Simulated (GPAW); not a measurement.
# Cu3O2 (I4/mmm) in GPAW: single point with LDA

Aim: the single point of Cu3O2 with LDA.

Everything below comes from runs of GPAW 26.7.0. Logs are shortened: lines on timing, memory, paths and dates and some standing lists are left out, and cuts for length are marked. The log counts tension as positive stress, the text compression.

## 1. The crystal as given

Symmetry: I4/mmm, No. 139, tetragonal system. Conventional cell: a = 4.046 Å, b = 4.046 Å, c = 7.347 Å, α = 90.00°, β = 90.00°, γ = 90.00°. Cu (site symmetry 4/mmm) is surrounded by 4 O at 2.02 Å. Around Cu (site symmetry -4m2) lie 2 O at 1.84 Å. O (site symmetry mmm) is surrounded by 4 Cu at 1.84 to 2.02 Å.

The cell comes from a database or a generator and needn't be the stable form of this composition.

## 2. Single point, LDA

File run.py:

```python
from ase import Atoms
from ase.dft.bandgap import bandgap
from ase.io import write
from ase.units import GPa
from gpaw import GPAW, PW

atoms = Atoms(['Cu', 'Cu', 'Cu', 'O', 'O'],
              cell=[[-2.022982, 2.022982, 3.673617],
                    [2.022982, -2.022982, 3.673617],
                    [2.022982, 2.022982, -3.673617]],
              scaled_positions=[[0.0, 0.0, 0.0],
                                [0.75, 0.25, 0.5],
                                [0.25, 0.75, 0.5],
                                [0.5, 0.0, 0.5],
                                [0.0, 0.5, 0.5]],
              pbc=True)

calc = GPAW(mode=PW(600),
            xc='LDA',
            kpts={'size': (8, 8, 8), 'gamma': True},
            occupations={'name': 'fermi-dirac', 'width': 0.05},
            nbands=42,
            maxiter=120,
            txt='gpaw.txt')
atoms.calc = calc
energy = atoms.get_potential_energy()
forces = atoms.get_forces()
stress = atoms.get_stress()
calc.write('gs.gpw')
write('result.traj', atoms)
print(f'Energy: {energy:.6f} eV')
print('Forces (eV/A):')
print(forces.round(4))
print('Stress (GPa):', (stress / GPa).round(3))
print('Fermi level:', round(calc.get_fermi_level(), 4), 'eV')
print(f'Gap: {bandgap(calc)[0]:.4f} eV, direct: {bandgap(calc, direct=True)[0]:.4f} eV')
```

Potentials or basis: the program's PAW data sets (release 1.2.1) made for this functional, pw.

Started as:

```bash
> OMP_NUM_THREADS=1 python run.py
```

gpaw.txt:

```text
__  _  _
 | _ |_)|_||  |
 |__||  | ||/\| - 26.7.0

Input parameters:
  mode=PW(ecut=600.0),
  kpts=MonkhorstPack(size=(8, 8, 8), gamma=True),
  maxiter=120,
  nbands=42,
  occupations=Occupations(name='fermi-dirac', width=0.05),
  xc=XC(name='LDA')

Diagonalizing LCAO Hamiltonian
Converting LCAO to pw mode

         Cu
            Cu
         O
       Cu   O

Atoms  # Å, Bohr magnetons
|   | symbol |        x |        y |        z |    initial magnetic moments |
|---|--------|----------|----------|----------|-----------------------------|
| 0 |     Cu | 0.000000 | 0.000000 | 0.000000 | ( 0.0000,  0.0000,  0.0000) |
| 1 |     Cu | 0.000000 | 2.022982 | 1.836809 | ( 0.0000,  0.0000,  0.0000) |
| 2 |     Cu | 2.022982 | 0.000000 | 1.836809 | ( 0.0000,  0.0000,  0.0000) |
| 3 |      O | 0.000000 | 2.022982 | 0.000000 | ( 0.0000,  0.0000,  0.0000) |
| 4 |      O | 2.022982 | 0.000000 | 0.000000 | ( 0.0000,  0.0000,  0.0000) |

Unit cell  # Å
| periodic |         x |         y |         z |  lengths |     angles |
|----------|-----------|-----------|-----------|----------|------------|
|      yes | -2.022982 |  2.022982 |  3.673617 | 4.656219 | 128.497000 |
|      yes |  2.022982 | -2.022982 |  3.673617 | 4.656219 | 128.497000 |
|      yes |  2.022982 |  2.022982 | -3.673617 | 4.656219 |  75.821280 |

Number of symmetries: 16
Symmetry operations  # r_c * U_cc + t_c -> r_c
|    | kind |            matrix            |
|----|------|------------------------------|
|  0 |  σ   |  1, 1, 1,  0, 0,-1,  0,-1, 0 |
|  1 |  C4  |  1, 1, 1,  0, 0,-1, -1, 0, 0 |
|  2 |  E   |  1, 0, 0,  0, 1, 0,  0, 0, 1 |
|  3 |  σ   |  1, 0, 0,  0, 1, 0, -1,-1,-1 |
|  4 |  σ   |  0, 1, 0,  1, 0, 0,  0, 0, 1 |
|  5 |  C2  |  0, 1, 0,  1, 0, 0, -1,-1,-1 |
|  6 |  C2  |  0, 0, 1, -1,-1,-1,  1, 0, 0 |
|  7 |  S4  |  0, 0, 1, -1,-1,-1,  0, 1, 0 |
|  8 |  C4  |  0, 0,-1,  1, 1, 1,  0,-1, 0 |
|  9 |  σ   |  0, 0,-1,  1, 1, 1, -1, 0, 0 |
| 10 |  σ   |  0,-1, 0, -1, 0, 0,  1, 1, 1 |
| 11 |  C2  |  0,-1, 0, -1, 0, 0,  0, 0,-1 |
| 12 |  C2  | -1, 0, 0,  0,-1, 0,  1, 1, 1 |
| 13 |  i   | -1, 0, 0,  0,-1, 0,  0, 0,-1 |
| 14 |  S4  | -1,-1,-1,  0, 0, 1,  1, 0, 0 |
| 15 |  C2  | -1,-1,-1,  0, 0, 1,  0, 1, 0 |

BZ-sampling:
  Number of BZ points: 512
  Number of IBZ points: 59

  Monkhorst-Pack size: [8, 8, 8]
  Monkhorst-Pack shift: [0.0625, 0.0625, 0.0625]

K-points  # in reciprocal-cell coordinates
|     |                                coordinates |     weight |
|-----|--------------------------------------------|------------|
|   0 | (  0.00000000,   0.00000000,   0.00000000) | 0.00195312 |
|   1 | (  0.12500000,  -0.12500000,   0.00000000) | 0.00781250 |
|   2 | (  0.12500000,  -0.12500000,   0.12500000) | 0.00781250 |
|   3 | (  0.12500000,   0.00000000,   0.00000000) | 0.01562500 |
|   4 | (  0.12500000,   0.12500000,  -0.12500000) | 0.00390625 |
|   5 | (  0.25000000,  -0.25000000,   0.00000000) | 0.00781250 |
|   6 | (  0.25000000,  -0.25000000,   0.12500000) | 0.01562500 |
|   7 | (  0.25000000,  -0.25000000,   0.25000000) | 0.00781250 |
|   8 | (  0.25000000,  -0.12500000,   0.00000000) | 0.03125000 |
|   9 | (  0.25000000,  -0.12500000,   0.12500000) | 0.01562500 |
| ... |                                            |            |
|  58 | (  0.50000000,   0.50000000,   0.50000000) | 0.00195312 |

Plane wave coefficients: 2023
Cutoff: 600.0 eV

Spin-components: 1 (collinear spins)
Bands:           42
Projectors:      28
Spin-degeneracy: 2
Datatype:        complex128

Parallelization:
  kpt:    1
  domain: 1
  band:   1

Density:
  Valence electrons: 45.0
  Components: 1
  Grid points: [27 27 27]
  Charge: 0.0  # |e|

Potential:
  Grid points: [27 27 27]

species:
  Cu:
    name:    Copper
    Z:       29.0
    valence: 11
    core:    18
    charge:  0.0  # [|e|]
    compensation charges:
      type: gauss
      rc: 0.33  # [Å]
      lmax: 2
    cutoffs:
      filter: 2.06  # [Å]
      core: 2.43  # [Å]
    projectors
    | kind |    occ | energy [eV] | rcut [Å] |
    |------|--------|-------------|----------|
    |   4s |  1.000 |      -4.857 |    1.164 |
    |   4p |  0.000 |      -0.783 |    1.164 |
    |   3d | 10.000 |      -5.324 |    1.058 |
    |    s |        |      22.354 |    1.164 |
    |    p |        |      26.429 |    1.164 |
    |    d |        |      21.887 |    1.058 |

    Using partial waves for Cu as LCAO basis

  O:
    name:    Oxygen
    Z:       8.0
    valence: 6
    core:    2
    charge:  0.0  # [|e|]
    compensation charges:
      type: gauss
      rc: 0.21  # [Å]
      lmax: 2
    cutoffs:
      filter: 1.17  # [Å]
      core: 0.83  # [Å]
    projectors
    | kind |    occ | energy [eV] | rcut [Å] |
    |------|--------|-------------|----------|
    |   2s |  2.000 |     -23.752 |    0.688 |
    |   2p |  4.000 |      -9.195 |    0.598 |
    |    s |        |       3.459 |    0.688 |
    |    p |        |      18.016 |    0.598 |
    |    d |        |       0.000 |    0.619 |

    Using partial waves for O as LCAO basis

Reference energy: -138909.107279  # eV

eigensolver:
  PPCG
  Converge bands: occupied
  niter=2

density mixing:
  MSR1-Mixer
  Pratt-step length: 0.05
  Maximum mixing coefficient: 0.75
  Old densities: 10
  SVD Regularization: 0.005
  Good broyden scale: 1.0
  Trust region scale: 1.0
  Backstep threshold: 4.0
  History deletion threshold: 6.0
  Fourier metric: weight=20.0, sigma=0.015

occupation numbers:
  Fermi-Dirac:
    width: 0.0500  # eV

poisson solver:
  ecut: 4800.0  # eV

xc functional:
  name: None

convergence criteria:
- Maximum [total energy] change in last 3 cyles: 0.0005 eV / valence electron
- Maximum integral of absolute [dens]ity change: 0.0001 electrons / valence electron
- Maximum integral of absolute [eigenst]ate change: 4e-08 eV^2 / valence electron
maximum number of iterations: 120

SCF iterations
|iter     | |      energy | eigst |  dens |
|---------|-|-------------|-------|-------|
|iter:   1| |  -34.145057 | +0.35 |       |
|iter:   2| |  -31.321187 | -1.48 | -0.90 |
|iter:   3| |  -27.447227 | -0.96 | -1.01 |
|iter:   4| |  -27.398056 | -2.02 | -1.54 |
|iter:   5| |  -27.188306 | -2.46 | -1.57 |
|iter:   6| |  -27.124831 | -3.27 | -1.83 |
|iter:   7| |  -27.121252 | -3.92 | -2.41 |
|iter:   8| |  -27.120935c| -5.20 | -2.92 |
|iter:   9| |  -27.120893c| -5.69 | -3.25 |
|iter:  10| |  -27.120890c| -7.59c| -4.22c|

Converged in 10 steps
Energy contributions relative to reference atoms: (reference = -138909.107279)

Energy contributions:
  Kinetic:         -17.047341
  Coulomb:           8.508463
  Zero:              0.347622
  External:          0.000000
  Xc:              -18.919770
  Entropy:          -0.019728
  Spinorbit:         0.000000
  ----------------------------
  Free energy:     -27.130754
  Extrapolated:    -27.120890

dipole moment: (-4.397676, -4.397676, -28.584289)  # |e|*Ang

Fermi level: 4.548
Eigenvalues  # (at kpt = [0.000, 0.000, 0.000])
| band index |      eig [eV] | occ [0-2] |
|------------|---------------|-----------|
|          0 |       -14.282 |     2.000 |
|        ... |               |           |
|         14 |         2.377 |     2.000 |
|         15 |         2.412 |     2.000 |
|         16 |         2.674 |     2.000 |
|         17 |         2.674 |     2.000 |
|         18 |         2.925 |     2.000 |
|         19 |         3.092 |     2.000 |
|         20 |         3.800 |     2.000 |
|         21 |         3.800 |     2.000 |
|         22 |         4.937 |     0.001 |
|         23 |         5.035 |     0.000 |
|         24 |         9.705 |     0.000 |
|         25 |         9.705 |     0.000 |
|         26 |        11.341 |     0.000 |
|         27 |        11.849 |     0.000 |
|         28 |        15.500 |     0.000 |
|         29 |        15.531 |     0.000 |
|        ... |               |           |
|         41 |        28.272 |     0.000 |

No gap
No difference between direct/indirect transitions

Forces  # eV/Ang
|        x |        y |        z |
|----------|----------|----------|
|  0.00000 | -0.00000 | -0.00000 |  # Cu   0
| -0.00000 |  0.00000 |  0.00000 |  # Cu   1
|  0.00000 | -0.00000 | -0.00000 |  # Cu   2
| -0.00000 |  0.00000 |  0.00000 |  # O    3
| -0.00000 |  0.00000 |  0.00000 |  # O    4

Stress tensor  # eV/Ang^3
|        x |        y |        z |
|----------|----------|----------|
| 0.070508 | 0.000000 | 0.000000 |
| 0.000000 | 0.070508 | 0.000000 |
| 0.000000 | 0.000000 | 0.104072 |

# Writing to gs.gpw (mode='')
```

Run time: 2.3 min. Hardware: 1 thread of Arm Neoverse V1, shared host; peak memory 0.26 GiB.

Results:

```
Free energy            : -27.1308 eV
Pressure               : -13.1 GPa
Band gap on the k mesh : none (metal or under the smearing width)
```

Levels at points of the mesh, in eV from the Fermi level:
```
           k point  band 21  band 22  band 23  band 24  band 25  band 26
(0.00, 0.00, 0.00)    -0.75    -0.75     0.39     0.49     5.16     5.16
(0.50, 0.00, 0.50)    -0.87    -0.51    -0.20     2.86     3.24     8.09
(0.50, 0.50, 0.00)    -0.39    -0.22     0.54     1.28     3.61     3.68
(0.50, 0.50, 0.50)    -1.27    -0.26    -0.26     3.26     4.67     6.31
```

Caveat: with this Cu data set, volumes or pressures lay over 1.5 % or 2 GPa off other programs in two to four cells of ten; the cutoff is short for stress and forces, so pressures can be off by a GPa or more; an odd number of electrons without spin polarisation forces a metal; a magnetic or distorted state may lie lower; the run has no spin polarisation; semilocal functionals often make such compounds metallic where correlation or magnetic order opens a gap, which also shifts bond lengths.
